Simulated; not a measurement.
# GeHO (doublet): wave-function methods side by side at angle O2–Ge1–H3 = 88.3°, cc-pVDZ, part 2 of 2

Gaussian basis; cc-pVDZ, core rule «outside noble gas», up to 15 orbitals frozen.

## Step 8: CCSDT(Q) on UHF

File in.yaml:

```yaml
crystal:
  periodic: [false, false, false]
  atoms:
    - {symbol: Ge, position_ang: [0.000000, -0.103849, 0.276979]}
    - {symbol: O, position_ang: [0.000000, 0.380911, -1.301681]}
    - {symbol: H, position_ang: [0.000000, 1.437839, 0.700767]}
basis:
  gaussian: {orbitals: cc-pVDZ}
magnetization: {spin_polarized: true, initial_magnetization: 1}
correlation: {method: ccsdt_q, electrons: outside_noble_gas}
```

On the command line:

```
$ dft run in.yaml --threads 1 --pin off --events-out ev --progress --plain --max-ram 2393MiB
```

What it wrote:

```text
Functional definition: HF
  name "HF"
  cite "Fock, Z. Phys. 61, 126 (1930) doi:10.1007/BF01340294"
  parent pbe
  exchange = exact_x
  correlation = 0
872 factors; integrals over basis functions are off by at most 2.4e-7 eV
mean field evaluation 1: about -58517.5845 eV, gradient 3.3e1 eV
mean field evaluation 2: about -58517.6104 eV, gradient 3.3e1 eV
mean field evaluation 4: about -58523.0985 eV, gradient 3.1e0 eV
mean field evaluation 8: about -58523.9614 eV, gradient 9.5e-1 eV
mean field evaluation 16: about -58524.0554 eV, gradient 3.5e-3 eV
mean field evaluation 32: about -58524.0135 eV, gradient 6.7e-1 eV
mean field evaluation 64: about -58522.9146 eV, gradient 7.2e-2 eV
mean field evaluation 96: about -58523.9532 eV, gradient 8.9e-1 eV
mean field evaluation 128: about -58517.4284 eV, gradient 8.4e0 eV
mean field evaluation 160: about -58522.3389 eV, gradient 6.6e0 eV
mean field evaluation 192: about -58513.8305 eV, gradient 1.5e0 eV
mean field evaluation 224: about -58517.7551 eV, gradient 1.2e1 eV
mean field evaluation 256: about -58520.8561 eV, gradient 5.3e-2 eV
mean field evaluation 288: about -58517.3415 eV, gradient 1.5e1 eV
mean field evaluation 320: about -58519.6998 eV, gradient 1.2e1 eV
mean field evaluation 352: about -58522.7142 eV, gradient 3.4e-3 eV
mean field evaluation 384: about -58523.8748 eV, gradient 1.5e0 eV
mean field evaluation 416: about -58522.5315 eV, gradient 2.7e0 eV
mean field evaluation 448: about -58521.9358 eV, gradient 4.6e-1 eV
mean field evaluation 480: about -58520.8665 eV, gradient 3.1e-4 eV
mean field evaluation 512: about -58521.2584 eV, gradient 2.1e-2 eV
mean field evaluation 544: about -58521.8228 eV, gradient 1.1e0 eV
mean field evaluation 576: about -58516.7856 eV, gradient 5.6e0 eV
mean field evaluation 608: about -58517.3411 eV, gradient 1.5e-1 eV
mean field evaluation 640: about -58516.2054 eV, gradient 3.3e0 eV
mean field evaluation 672: about -58518.1151 eV, gradient 4.3e0 eV
mean field evaluation 704: about -58522.5824 eV, gradient 3.8e0 eV
mean field evaluation 736: about -58523.4361 eV, gradient 2.1e0 eV
mean field evaluation 768: about -58521.9521 eV, gradient 4.7e-4 eV
mean field evaluation 800: about -58520.6570 eV, gradient 3.0e0 eV
mean field evaluation 832: about -58518.2145 eV, gradient 2.1e0 eV
mean field evaluation 864: about -58515.2807 eV, gradient 1.5e1 eV
mean field evaluation 896: about -58522.9147 eV, gradient 6.0e-2 eV
mean field evaluation 928: about -58522.7141 eV, gradient 4.1e-2 eV
mean field evaluation 960: about -58522.9153 eV, gradient 3.2e-3 eV
mean field evaluation 992: about -58522.8382 eV, gradient 1.0e0 eV
mean field evaluation 1024: about -58521.8333 eV, gradient 1.5e0 eV
mean field evaluation 1056: about -58523.0905 eV, gradient 3.1e0 eV
mean field -58524.05539028 eV, -2150.7193665632 hartree, gradient 2.1e-6 eV, S^2 0.780767; 18 other end points of the search recorded, 0 dependent functions left out
determinant -58524.05539028 eV, -2150.7193665632 hartree, with singles and doubles -58531.22864744 eV, -2150.9829789015 hartree
determinant -58522.91529322 eV, -2150.6774687690 hartree, with singles and doubles -58530.95909091 eV, -2150.9730728819 hartree
determinant -58522.91032968 eV, -2150.6772863625 hartree, with singles and doubles -58531.05517182 eV, -2150.9766037903 hartree
determinant -58522.71416002 eV, -2150.6700772602 hartree, with singles and doubles -58529.25115817 eV, -2150.9103075116 hartree
determinant -58521.95209358 eV, -2150.6420718352 hartree, with singles and doubles -58528.31282290 eV, -2150.8758243263 hartree
determinant -58521.25839291 eV, -2150.6165788058 hartree, with singles and doubles -58527.95981722 eV, -2150.8628516068 hartree
determinant -58520.86648448 eV, -2150.6021764367 hartree, with singles and doubles -58527.34487071 eV, -2150.8402527394 hartree
determinant -58520.85622819 eV, -2150.6017995250 hartree, with singles and doubles -58527.14382191 eV, -2150.8328643321 hartree
determinant -58524.05539028 eV, -2150.7193665632 hartree, with singles and doubles -58531.26653112 eV, -2150.9843711012 hartree
determinant -58522.91529322 eV, -2150.6774687690 hartree, with singles and doubles -58531.09848690 eV, -2150.9781955901 hartree
determinant -58522.91032968 eV, -2150.6772863625 hartree, with singles and doubles -58531.12675756 eV, -2150.9792345178 hartree
15 core orbitals not correlated: weight in the atoms' cores, before any rotation towards them, 0.975 or more for the frozen orbitals, at most 0.026 for the correlated occupied ones
reference -58524.05539028 eV, -2150.7193665632 hartree; 6, 5 occupied and 25, 26 virtual orbitals, 872 factors
second order -6.16677381 eV of doubles, -0.00000000 eV of singles
cycle   1  -6.56271179 eV  change   -4.0e-1 eV  update   1.2e-1
cycle   2  -6.96017693 eV  change   -4.0e-1 eV  update   5.8e-2
cycle   3  -7.27390859 eV  change   -3.1e-1 eV  update   5.1e-2
cycle   4  -7.32824144 eV  change   -5.4e-2 eV  update   3.5e-2
cycle   5  -7.42358585 eV  change   -9.5e-2 eV  update   2.9e-2
cycle   6  -7.49981038 eV  change   -7.6e-2 eV  update   1.5e-2
cycle   7  -7.50486092 eV  change   -5.1e-3 eV  update   7.6e-3
cycle   8  -7.51068603 eV  change   -5.8e-3 eV  update   5.3e-3
cycle   9  -7.52097741 eV  change   -1.0e-2 eV  update   3.6e-3
cycle  10  -7.51774805 eV  change    3.2e-3 eV  update   2.4e-3
cycle  11  -7.52245024 eV  change   -4.7e-3 eV  update   1.4e-3
cycle  12  -7.52101559 eV  change    1.4e-3 eV  update   7.5e-4
cycle  13  -7.52087001 eV  change    1.5e-4 eV  update   4.3e-4
cycle  14  -7.52093493 eV  change   -6.5e-5 eV  update   2.7e-4
cycle  15  -7.52123082 eV  change   -3.0e-4 eV  update   1.8e-4
cycle  16  -7.52150104 eV  change   -2.7e-4 eV  update   1.2e-4
cycle  17  -7.52152280 eV  change   -2.2e-5 eV  update   5.3e-5
cycle  18  -7.52144694 eV  change    7.6e-5 eV  update   3.3e-5
cycle  19  -7.52139667 eV  change    5.0e-5 eV  update   2.0e-5
cycle  20  -7.52138228 eV  change    1.4e-5 eV  update   1.1e-5
cycle  21  -7.52138156 eV  change    7.2e-7 eV  update   7.3e-6
cycle  22  -7.52138766 eV  change   -6.1e-6 eV  update   4.5e-6
cycle  23  -7.52139168 eV  change   -4.0e-6 eV  update   2.2e-6
cycle  24  -7.52139230 eV  change   -6.2e-7 eV  update   1.2e-6
perturbative correction -0.04893815 eV, -0.0017984437 hartree
Total energy: -58531.62572072 eV, -2150.9975710757 hartree
```

Wall time 41 s (1 thread of Intel Xeon Platinum 8259CL at 2.50GHz, shared host); peak memory 0.28 GiB.

From the report: ⟨S²⟩ of the determinant 0.781 (pure doublet: 0.75); correlation -7.5703 eV; T1 0.086; largest double amplitude 0.13.

## Step 9: CASSCF and MRCISD+Q, 3 electrons in 3 orbitals

in.yaml: that of step 8 with these lines changed.

```diff
@@ -8,3 +8,3 @@
   gaussian: {orbitals: cc-pVDZ}
-magnetization: {spin_polarized: true, initial_magnetization: 1}
-correlation: {method: ccsdt_q, electrons: outside_noble_gas}
+magnetization: {spin_polarized: false, initial_magnetization: 1}
+correlation: {method: fic_mrcisd_q, electrons: outside_noble_gas, active_space: {window: {electrons: 3, orbitals: 3}}}
```

Launched as before.

What it wrote:

```text
Functional definition: HF
  name "HF"
  cite "Fock, Z. Phys. 61, 126 (1930) doi:10.1007/BF01340294"
  parent pbe
  exchange = exact_x
  correlation = 0
503 factors; integrals over basis functions are off by at most 1.1e-3 eV
mean field evaluation 1: about -58517.2860 eV, gradient 4.6e1 eV
mean field evaluation 2: about -58517.2904 eV, gradient 4.6e1 eV
mean field evaluation 4: about -58522.7919 eV, gradient 4.9e0 eV
mean field evaluation 8: about -58522.6088 eV, gradient 8.5e0 eV
mean field evaluation 16: about -58523.8794 eV, gradient 8.4e-3 eV
mean field evaluation 32: about -58521.7369 eV, gradient 4.5e0 eV
mean field evaluation 64: about -58523.6751 eV, gradient 2.5e0 eV
mean field evaluation 96: about -58522.6023 eV, gradient 8.6e0 eV
mean field -58523.87936110 eV, -2150.7128976102 hartree, gradient 2.6e-6 eV, S^2 0.750000; 10 other end points of the search recorded, 0 dependent functions left out
reference -58523.87936110 eV, -2150.7128976102 hartree; 21, 20 occupied and 25, 26 virtual orbitals, 503 factors
state -58524.34334100 eV, -2150.7299485571 hartree
contracted CI cycle   1: correlation 0.00000000 eV, 0.0000000000 hartree, residual 2.44e1 eV
contracted CI cycle   2: correlation -5.77458113 eV, -0.2122119425 hartree, residual 4.89e0 eV
contracted CI cycle   3: correlation -6.11746819 eV, -0.2248128095 hartree, residual 1.90e0 eV
contracted CI cycle   4: correlation -6.18588504 eV, -0.2273270824 hartree, residual 9.78e-1 eV
contracted CI cycle   5: correlation -6.20651815 eV, -0.2280853350 hartree, residual 5.12e-1 eV
contracted CI cycle   6: correlation -6.21122099 eV, -0.2282581613 hartree, residual 2.13e-1 eV
contracted CI cycle   7: correlation -6.21207351 eV, -0.2282894908 hartree, residual 1.01e-1 eV
contracted CI cycle   8: correlation -6.21227054 eV, -0.2282967314 hartree, residual 4.90e-2 eV
contracted CI cycle   9: correlation -6.21231669 eV, -0.2282984275 hartree, residual 2.47e-2 eV
contracted CI cycle  10: correlation -6.21232756 eV, -0.2282988269 hartree, residual 1.22e-2 eV
contracted CI cycle  11: correlation -6.21233032 eV, -0.2282989284 hartree, residual 6.07e-3 eV
contracted CI cycle  12: correlation -6.21233102 eV, -0.2282989543 hartree, residual 2.82e-3 eV
contracted CI cycle  13: correlation -6.21233117 eV, -0.2282989597 hartree, residual 1.26e-3 eV
state -58524.34334100 eV, -2150.7299485571 hartree; corrected -58531.30118415 eV, -2150.9856445766 hartree
state -58524.28635136 eV, -2150.7278542264 hartree
contracted CI cycle   1: correlation 0.00000000 eV, 0.0000000000 hartree, residual 2.50e1 eV
contracted CI cycle   2: correlation -5.88311166 eV, -0.2162003656 hartree, residual 3.71e0 eV
contracted CI cycle   3: correlation -6.12076391 eV, -0.2249339249 hartree, residual 1.52e0 eV
contracted CI cycle   4: correlation -6.16527541 eV, -0.2265696925 hartree, residual 6.36e-1 eV
contracted CI cycle   5: correlation -6.17560351 eV, -0.2269492429 hartree, residual 3.55e-1 eV
contracted CI cycle   6: correlation -6.17803089 eV, -0.2270384477 hartree, residual 1.51e-1 eV
contracted CI cycle   7: correlation -6.17852085 eV, -0.2270564531 hartree, residual 6.15e-2 eV
contracted CI cycle   8: correlation -6.17859414 eV, -0.2270591465 hartree, residual 2.39e-2 eV
contracted CI cycle   9: correlation -6.17860492 eV, -0.2270595426 hartree, residual 9.79e-3 eV
contracted CI cycle  10: correlation -6.17860680 eV, -0.2270596120 hartree, residual 3.86e-3 eV
contracted CI cycle  11: correlation -6.17860715 eV, -0.2270596249 hartree, residual 1.79e-3 eV
contracted CI cycle  12: correlation -6.17860723 eV, -0.2270596275 hartree, residual 8.01e-4 eV
state -58524.28635136 eV, -2150.7278542264 hartree; corrected -58531.07307151 eV, -2150.9772615916 hartree
state -58524.34334100 eV, -2150.7299485571 hartree; corrected -58531.30118415 eV, -2150.9856445766 hartree
2 active orbitals were swapped for others, from the solution at -58524.28608970 eV, -2150.7278446107 hartree to that at -58524.34331916 eV, -2150.7299477544 hartree; typed "places" are swapped only where nearly empty or full, and so, without "given_window_search", are "orbital_numbers", "shells" and a window whose orbitals a file names under [Active]
Total energy: -58531.30118415 eV, -2150.9856445766 hartree
```

Wall time 9 s (1 thread of Intel Xeon Platinum 8259CL at 2.50GHz, shared host).

From the report: 9 determinants; active occupations 1.98, 1.00, 0.02.

## Step 10: CASSCF and NEVPT2, 3 electrons in 3 orbitals

in.yaml: that of step 9 with these lines changed.

```diff
@@ -9,2 +9,2 @@
 magnetization: {spin_polarized: false, initial_magnetization: 1}
-correlation: {method: fic_mrcisd_q, electrons: outside_noble_gas, active_space: {window: {electrons: 3, orbitals: 3}}}
+correlation: {method: sc_nevpt2, electrons: outside_noble_gas, active_space: {window: {electrons: 3, orbitals: 3}}}
```

Same command.

What it wrote:

```text
Functional definition: HF
  name "HF"
  cite "Fock, Z. Phys. 61, 126 (1930) doi:10.1007/BF01340294"
  parent pbe
  exchange = exact_x
  correlation = 0
503 factors; integrals over basis functions are off by at most 1.1e-3 eV
mean field evaluation 1: about -58517.2860 eV, gradient 4.6e1 eV
mean field evaluation 2: about -58517.2904 eV, gradient 4.6e1 eV
mean field evaluation 4: about -58522.7919 eV, gradient 4.9e0 eV
mean field evaluation 8: about -58522.6088 eV, gradient 8.5e0 eV
mean field evaluation 16: about -58523.8794 eV, gradient 8.4e-3 eV
mean field evaluation 32: about -58521.7369 eV, gradient 4.5e0 eV
mean field evaluation 64: about -58523.6751 eV, gradient 2.5e0 eV
mean field evaluation 96: about -58522.6023 eV, gradient 8.6e0 eV
mean field -58523.87936110 eV, -2150.7128976102 hartree, gradient 2.6e-6 eV, S^2 0.750000; 10 other end points of the search recorded, 0 dependent functions left out
reference -58523.87936110 eV, -2150.7128976102 hartree; 21, 20 occupied and 25, 26 virtual orbitals, 503 factors
state -58524.34334100 eV, -2150.7299485571 hartree
state -58524.34334100 eV, -2150.7299485571 hartree; corrected -58530.11983649 eV, -2150.9422308507 hartree
state -58524.28635136 eV, -2150.7278542264 hartree
state -58524.28635136 eV, -2150.7278542264 hartree; corrected -58530.10231326 eV, -2150.9415868842 hartree
state -58524.34334100 eV, -2150.7299485571 hartree; corrected -58530.11983649 eV, -2150.9422308507 hartree
2 active orbitals were swapped for others, from the solution at -58524.28608970 eV, -2150.7278446107 hartree to that at -58524.34331916 eV, -2150.7299477544 hartree; typed "places" are swapped only where nearly empty or full, and so, without "given_window_search", are "orbital_numbers", "shells" and a window whose orbitals a file names under [Active]
Total energy: -58530.11983649 eV, -2150.9422308507 hartree
```

Wall time 8.5 s (1 thread of Intel Xeon Platinum 8259CL at 2.50GHz, shared host).

From the report: 9 determinants; active occupations 1.98, 1.00, 0.02.

## Step 11: CASSCF and MRCISD+Q, 11 electrons in 9 orbitals

in.yaml: that of step 10 with these lines changed.

```diff
@@ -9,2 +9,2 @@
 magnetization: {spin_polarized: false, initial_magnetization: 1}
-correlation: {method: sc_nevpt2, electrons: outside_noble_gas, active_space: {window: {electrons: 3, orbitals: 3}}}
+correlation: {method: fic_mrcisd_q, electrons: outside_noble_gas, active_space: {window: {electrons: 11, orbitals: 9}, shells: [{species: Ge, l: s, shell: 4}, {species: Ge, l: p, shell: 4}, {species: H, l: s, shell: 1}, {species: O, l: s, shell: 2}, {species: O, l: p, shell: 2}]}}
```

Same command.

What it wrote:

```text
Functional definition: HF
  name "HF"
  cite "Fock, Z. Phys. 61, 126 (1930) doi:10.1007/BF01340294"
  parent pbe
  exchange = exact_x
  correlation = 0
872 factors; integrals over basis functions are off by at most 2.4e-7 eV
mean field evaluation 1: about -58517.2609 eV, gradient 4.6e1 eV
mean field evaluation 2: about -58517.2854 eV, gradient 4.6e1 eV
mean field evaluation 4: about -58522.7870 eV, gradient 4.9e0 eV
mean field evaluation 8: about -58522.5957 eV, gradient 8.7e0 eV
mean field evaluation 16: about -58523.8795 eV, gradient 8.1e-3 eV
mean field evaluation 32: about -58523.8795 eV, gradient 2.3e-6 eV
mean field evaluation 64: about -58523.7817 eV, gradient 1.2e0 eV
mean field evaluation 96: about -58513.5379 eV, gradient 4.6e1 eV
mean field -58523.87953548 eV, -2150.7129040186 hartree, gradient 2.7e-6 eV, S^2 0.750000; 10 other end points of the search recorded, 0 dependent functions left out
reference -58523.87953548 eV, -2150.7129040186 hartree; 21, 20 occupied and 25, 26 virtual orbitals, 872 factors
state -58526.60051705 eV, -2150.8128982470 hartree
contracted CI cycle   1: correlation 0.00000000 eV, 0.0000000000 hartree, residual 2.19e1 eV
contracted CI cycle   2: correlation -4.43135893 eV, -0.1628494370 hartree, residual 4.09e0 eV
contracted CI cycle   3: correlation -4.61784413 eV, -0.1697026418 hartree, residual 1.01e0 eV
contracted CI cycle   4: correlation -4.63041989 eV, -0.1701647922 hartree, residual 2.89e-1 eV
contracted CI cycle   5: correlation -4.63140160 eV, -0.1702008696 hartree, residual 7.33e-2 eV
contracted CI cycle   6: correlation -4.63146525 eV, -0.1702032086 hartree, residual 2.35e-2 eV
contracted CI cycle   7: correlation -4.63147146 eV, -0.1702034370 hartree, residual 7.39e-3 eV
contracted CI cycle   8: correlation -4.63147206 eV, -0.1702034590 hartree, residual 1.93e-3 eV
contracted CI cycle   9: correlation -4.63147211 eV, -0.1702034606 hartree, residual 5.77e-4 eV
state -58526.60051705 eV, -2150.8128982470 hartree; corrected -58531.52921907 eV, -2150.9940247053 hartree
Total energy: -58531.52921907 eV, -2150.9940247053 hartree
Checks for a lower state left out: starts, orbital_swaps
```

It took 11 s on 1 thread of Intel Xeon Platinum 8259CL at 2.50GHz, shared host; peak memory 0.36 GiB.

From the report: 5,292 determinants; active occupations 2.00, 1.99, 1.97, 1.96, 1.94, 1.02, 0.06, 0.04, 0.03.

## Step 12: CASSCF and NEVPT2, 11 electrons in 9 orbitals

File in.yaml:

```yaml
crystal:
  periodic: [false, false, false]
  atoms:
    - {symbol: Ge, position_ang: [0.000000, -0.103849, 0.276979]}
    - {symbol: O, position_ang: [0.000000, 0.380911, -1.301681]}
    - {symbol: H, position_ang: [0.000000, 1.437839, 0.700767]}
basis:
  gaussian: {orbitals: cc-pVDZ}
magnetization: {spin_polarized: false, initial_magnetization: 1}
correlation: {method: sc_nevpt2, electrons: outside_noble_gas, active_space: {window: {electrons: 11, orbitals: 9}, shells: [{species: Ge, l: s, shell: 4}, {species: Ge, l: p, shell: 4}, {species: H, l: s, shell: 1}, {species: O, l: s, shell: 2}, {species: O, l: p, shell: 2}]}}
```

The command is unchanged.

What it wrote:

```text
Functional definition: HF
  name "HF"
  cite "Fock, Z. Phys. 61, 126 (1930) doi:10.1007/BF01340294"
  parent pbe
  exchange = exact_x
  correlation = 0
872 factors; integrals over basis functions are off by at most 2.4e-7 eV
mean field evaluation 1: about -58517.2609 eV, gradient 4.6e1 eV
mean field evaluation 2: about -58517.2854 eV, gradient 4.6e1 eV
mean field evaluation 4: about -58522.7870 eV, gradient 4.9e0 eV
mean field evaluation 8: about -58522.5957 eV, gradient 8.7e0 eV
mean field evaluation 16: about -58523.8795 eV, gradient 8.1e-3 eV
mean field evaluation 32: about -58523.8795 eV, gradient 2.3e-6 eV
mean field evaluation 64: about -58523.7817 eV, gradient 1.2e0 eV
mean field evaluation 96: about -58513.5379 eV, gradient 4.6e1 eV
mean field -58523.87953548 eV, -2150.7129040186 hartree, gradient 2.7e-6 eV, S^2 0.750000; 10 other end points of the search recorded, 0 dependent functions left out
reference -58523.87953548 eV, -2150.7129040186 hartree; 21, 20 occupied and 25, 26 virtual orbitals, 872 factors
state -58526.60051705 eV, -2150.8128982470 hartree
state -58526.60051705 eV, -2150.8128982470 hartree; corrected -58530.48204071 eV, -2150.9555416104 hartree
Total energy: -58530.48204071 eV, -2150.9555416104 hartree
Checks for a lower state left out: starts, orbital_swaps
```

It took 8.5 s on 1 thread of Intel Xeon Platinum 8259CL at 2.50GHz, shared host.

From the report: 5,292 determinants; active occupations 2.00, 1.99, 1.97, 1.96, 1.94, 1.02, 0.06, 0.04, 0.03.

## Step 13: Natural occupations

Natural occupations of the CASSCF valence state about the gap (report; correlated orbitals 2 to 9): 1.994, 1.967, 1.955, 1.943, 1.019, 0.060, 0.037, 0.027. The count of effectively unpaired electrons, Σ n²(2 − n)², is 1.05; a single determinant of this spin has 1.

## Step 14: All levels against the top one

No level here is safe as a reference; RCCSDT(Q) serves as a yardstick only. Rows without a time come out of other runs: HF, MP2 and CCSD of CCSD(T), CCSDT of CCSDT(Q), CASSCF and MRCISD of the multireference runs.

Differences are taken before rounding.

| method | energy from the lowest RHF (kcal/mol) | from RCCSDT(Q) (kcal/mol) | time |
| --- | --- | --- | --- |
| RHF | 0.00 | +178.61 |  |
| UHF | -4.06 | +174.55 |  |
| RMP2 | -144.65 | +33.95 |  |
| UMP2 | -146.26 | +32.34 |  |
| RCCSD | -170.18 | +8.43 |  |
| UCCSD | -170.35 | +8.26 |  |
| RCCSD(T) | -176.01 | +2.60 | 8.5 s |
| UCCSD(T) | -176.02 | +2.59 | 18 s |
| BCCD(T) | -176.48 | +2.13 | 9 s |
| RCCSDT | -177.50 | +1.11 |  |
| UCCSDT | -177.51 | +1.10 |  |
| RCCSDT(Q) | -178.61 | 0 | 29 s |
| UCCSDT(Q) | -178.64 | -0.03 | 41 s |
| CASSCF pair | -10.70 | +167.91 |  |
| NEVPT2 pair | -143.91 | +34.70 | 8.5 s |
| MRCISD pair | -153.96 | +24.65 |  |
| MRCISD+Q pair | -171.15 | +7.46 | 9 s |
| CASSCF valence | -62.75 | +115.86 |  |
| NEVPT2 valence | -152.26 | +26.35 | 8.5 s |
| MRCISD valence | -169.56 | +9.05 |  |
| MRCISD+Q valence | -176.41 | +2.20 | 11 s |

Among the levels timed on like hardware and quicker than the yardstick, those that no quicker one beats, quickest first: RCCSD(T) (8.5 s, +2.60 kcal/mol); BCCD(T) (9 s, +2.13 kcal/mol).

Not comparable, so not listed: CISD (they don't share determinant, frozen orbitals or solution with the rows shown, or repeat one).

## Step 15: Results

The summary covers parts 1 to 2.

| quantity | value |
| --- | --- |
| RCCSDT(Q) below the RHF energy | -7.7452 eV |
| RMP2 from RCCSDT(Q) | +33.95 kcal/mol |
| UMP2 from RCCSDT(Q) | +32.34 kcal/mol |
| RCCSD from RCCSDT(Q) | +8.43 kcal/mol |
| RCCSD(T) from RCCSDT(Q) | +2.60 kcal/mol |
| UCCSD(T) from RCCSDT(Q) | +2.59 kcal/mol |
| UCCSDT(Q) from RCCSDT(Q) | -0.03 kcal/mol |
| NEVPT2 pair from RCCSDT(Q) | +34.70 kcal/mol |
| MRCISD+Q pair from RCCSDT(Q) | +7.46 kcal/mol |
| NEVPT2 valence from RCCSDT(Q) | +26.35 kcal/mol |
| T1 diagnostic | 0.088 |
| effectively unpaired electrons | 1.05 |

RCCSD(T) misses by +2.60 kcal/mol, 1.5 % of the correlation energy. The occupations are near whole numbers, but T1 = 0.088 shows that the orbitals relax strongly. Warnings: large T1 diagnostic.
